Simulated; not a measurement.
**ZrBr2Cl: from a guess to a relaxed structure**

Aim: relax a trial structure of ZrBr2Cl and see where it ends.

Program: an electronic-structure code. Level of theory: DFT PBE, scalar-relativistic, plane waves, PAW. These are calculated values, not measurements.

### 1 The system as given

The structure is tetragonal, space group P4mm (No. 99). Conventional cell: a = 6.215 Å, b = 6.215 Å, c = 5.986 Å, α = 90.00°, β = 90.00°, γ = 90.00°. Zr (site symmetry 2mm) is surrounded by 6 Br at 2.94 to 3.11 Å. Br (site symmetry 2mm) has 2 Zr at 2.94 to 3.05 Å as nearest neighbours. Br (site symmetry 4mm) has 2 Cl at 2.73 to 3.25 Å and 4 Zr at 3.11 Å as nearest neighbours. Br (site symmetry 4mm) has 1 Cl at 2.69 Å and 4 Zr at 3.11 Å as nearest neighbours. Cl (site symmetry 4mm) has 6 Br at 2.73 to 3.25 Å as nearest neighbours. 

Structure file:

```cif
data_structure
_symmetry_space_group_name_H-M 'P4mm'
_symmetry_Int_Tables_number 99
_cell_length_a 6.2155
_cell_length_b 6.2155
_cell_length_c 5.9858
_cell_angle_alpha 90.000
_cell_angle_beta 90.000
_cell_angle_gamma 90.000
_cell_volume 231.24
loop_
_atom_site_label
_atom_site_type_symbol
_atom_site_symmetry_multiplicity
_atom_site_Wyckoff_symbol
_atom_site_fract_x
_atom_site_fract_y
_atom_site_fract_z
_atom_site_occupancy
Zr1 Zr 2 c 0.00000 0.50000 0.99923 1
Br1 Br 2 c 0.00000 0.50000 0.50878 1
Br2 Br 1 b 0.50000 0.50000 0.98492 1
Br3 Br 1 a 0.00000 0.00000 0.00332 1
Cl1 Cl 1 b 0.50000 0.50000 0.44148 1
Cl2 Cl 1 a 0.00000 0.00000 0.55426 1
```

A structure generator made this guess: LiSmS2 type (P4/mmm) distorted into a subgroup (P4mm, No. 99). The dimensions are guesses.

### 2 A first look at the guess

File input.yaml:

```yaml
crystal:
  lattice:
    - [6.21548256, 0.0, 0.0]
    - [0.0, 6.21548256, 0.0]
    - [0.0, 0.0, 5.98575298]
  atoms:
    - { symbol: Zr, position: [0.0, 0.5, 0.9992317] }
    - { symbol: Zr, position: [0.5, 0.0, 0.9992317] }
    - { symbol: Br, position: [0.0, 0.5, 0.50878337] }
    - { symbol: Br, position: [0.5, 0.0, 0.50878337] }
    - { symbol: Br, position: [0.5, 0.5, 0.98491785] }
    - { symbol: Br, position: [0.0, 0.0, 0.00331609] }
    - { symbol: Cl, position: [0.5, 0.5, 0.44147769] }
    - { symbol: Cl, position: [0.0, 0.0, 0.55425823] }
basis:
  ecutwfc: 420
kpoints:
  mp_grid: { grid: [4, 4, 4] }
hamiltonian:
  xc: pbe
scf:
  occupations: { method: gaussian, width: 0.1 }
  lower_state_search: "off"
output:
  forces: true
  stress: true
  eigenvalues: true
```

On the command line:

```console
$ dft run input.yaml --threads 1 --pin off --max-ram 2560MiB --backend cpu --events-out ev --progress --plain --runs-dir out
```

Log (excerpt; [...] marks lines left out):

```text
Warning: RAYON_NUM_THREADS=1 ignored (pool sized by the plan → 1); use --threads N
[...]
Pseudopotentials: kind: paw
Pseudopotential: Zr, paw, valence charge 12, recommended cutoff 420 eV (normal), Zr.paw
Pseudopotential: Br, paw, valence charge 7, recommended cutoff 420 eV (normal), Br.paw
Pseudopotential: Cl, paw, valence charge 7, recommended cutoff 420 eV (normal), Cl.paw
Functional definition: PBE
[...]
Crystal: 8 atoms, lattice volume = 231.243 Å³
Basis set: ecut = 420 eV, 4545 PW (Γ), exchange–correlation on 90×90×90 points (8 copies of the dense FFT grid, shifted against one another)
Bands: 41, of which v1, the nominal top of the filled ones, is band 33 counted from 1 (32 counted from 0)
Symmetry: 8 space group operations
[...]
Entropy (-TS):   -0.050279 eV (-6.285 meV/atom)
Fermi energy:    5.857871 eV
[...]
--- Forces (eV/Å), atoms counted from 1 ---
  atom   1  Zr    -0.00000000     0.00000000    -0.27821213
  atom   2  Zr     0.00000000     0.00000000    -0.27821213
  atom   3  Br     0.00000000     0.00000000     0.47051803
  atom   4  Br     0.00000000     0.00000000     0.47051803
  atom   5  Br     0.00000000     0.00000000    -1.32023090
  atom   6  Br    -0.00000000     0.00000000     1.41913133
  atom   7  Cl    -0.00000000     0.00000000     0.83309185
  atom   8  Cl     0.00000000     0.00000000    -1.31669226
[...]
--- Stress (GPa, compression-positive) ---
       -2.809085       0.000000      -0.000000
        0.000000      -2.809085       0.000000
       -0.000000       0.000000      -6.685309
  P = ⅓ Tr σ = -4.1012 GPa (-41.012 kbar)
--- Band table (eV; the first three rows and the last of 18) ---
[...]
```

Run time: 31 s. Hardware: 1 thread of Intel Xeon at 2.50GHz (Skylake/Cascade Lake), shared host; peak memory 0.48 GiB.

The probe gives pressure -4.1 GPa, largest force 1.42 eV/Å, gap on this mesh none (metal). A guess like this is first relaxed loosely on the coarse mesh.

(Part 1 of 3 ends here.)
